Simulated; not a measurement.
# BPd2: structure and electronic properties

Aim: for BPd2, relax cell and atoms, compute bands, density of states and charges and compare with the cell as listed.

Method: DFT PBE, scalar-relativistic, plane waves, PAW.

## 1. The system as given

It takes space group Pnnm (No. 58, orthorhombic). Conventional cell: a = 4.692 Å, b = 5.127 Å, c = 3.110 Å, α = 90.00°, β = 90.00°, γ = 90.00°. Around B (site symmetry 2/m) lie 6 Pd at 2.10 to 2.12 Å. Pd (site symmetry m) is surrounded by 3 B at 2.10 to 2.12 Å.

As a file:

```cif
data_structure
_symmetry_space_group_name_H-M 'P 1'
_symmetry_Int_Tables_number 1
_cell_length_a 4.6918
_cell_length_b 5.1271
_cell_length_c 3.1096
_cell_angle_alpha 90.000
_cell_angle_beta 90.000
_cell_angle_gamma 90.000
_cell_volume 74.80
loop_
_atom_site_label
_atom_site_type_symbol
_atom_site_fract_x
_atom_site_fract_y
_atom_site_fract_z
_atom_site_occupancy
B1 B 0.00000 0.00000 0.00000 1
B2 B 0.50000 0.50000 0.50000 1
Pd1 Pd 0.25000 0.34489 0.00000 1
Pd2 Pd 0.75000 0.65511 0.00000 1
Pd3 Pd 0.75000 0.15511 0.50000 1
Pd4 Pd 0.25000 0.84489 0.50000 1
```

The structure comes from the Crystallography Open Database.

## 2. Probe: one point at the start

File input.yaml:

```yaml
crystal:
  lattice:
    - [4.6918, 0.0, 0.0]
    - [0.0, 5.1271, 0.0]
    - [0.0, 0.0, 3.1096]
  atoms:
    - { symbol: B, position: [0.0, 0.0, 0.0] }
    - { symbol: B, position: [0.5, 0.5, 0.5] }
    - { symbol: Pd, position: [0.25, 0.34489, 0.0] }
    - { symbol: Pd, position: [0.75, 0.65511, 0.0] }
    - { symbol: Pd, position: [0.75, 0.15511, 0.5] }
    - { symbol: Pd, position: [0.25, 0.84489, 0.5] }
basis:
  ecutwfc: 420
kpoints:
  mp_grid: { grid: [4, 4, 6] }
hamiltonian:
  xc: pbe
scf:
  occupations: { method: gaussian, width: 0.1 }
output:
  forces: true
  stress: true
  eigenvalues: true
```

The run is started by

```
$ dft run input.yaml --threads 1 --pin off --max-ram 2560MiB --backend cpu --events-out ev --progress --plain --runs-dir out
```

What it wrote, shortened:

```text
[...]
SCF converged after 6 iterations
Free energy (F): -28204.808705 eV
[...]
E sigma→0 (E₀):  -28204.802398 eV
Entropy (-TS):   -0.012615 eV (-2.102 meV/atom)
Fermi energy:    17.982642 eV
[...]
--- Forces (eV/Å), atoms counted from 1 ---
  atom   1  B     -0.00000000     0.00000000     0.00000000
  atom   2  B      0.00000000     0.00000000     0.00000000
  atom   3  Pd     0.09575928    -0.01334523    -0.00000000
  atom   4  Pd    -0.09575928     0.01334523     0.00000000
  atom   5  Pd     0.09575928     0.01334523    -0.00000000
  atom   6  Pd    -0.09575928    -0.01334523     0.00000000
[...]
--- Stress (GPa, compression-positive) ---
        6.780526       0.000000      -0.000000
        0.000000       6.048809       0.000000
       -0.000000       0.000000       6.733554
  P = ⅓ Tr σ = 6.5210 GPa (65.210 kbar)
--- Band table (eV; the first three rows and the last of 36) ---
[...]
```

Wall time 3.9 s (1 thread of Intel Xeon Platinum 8488C (Sapphire Rapids), shared host); peak memory 0.48 GiB.

The probe gives pressure 6.5 GPa, largest force 0.10 eV/Å, gap on this mesh none (metal). The gap decides the next run's mesh: 8×8×12 points.

(Part 1 of 4 ends here.)
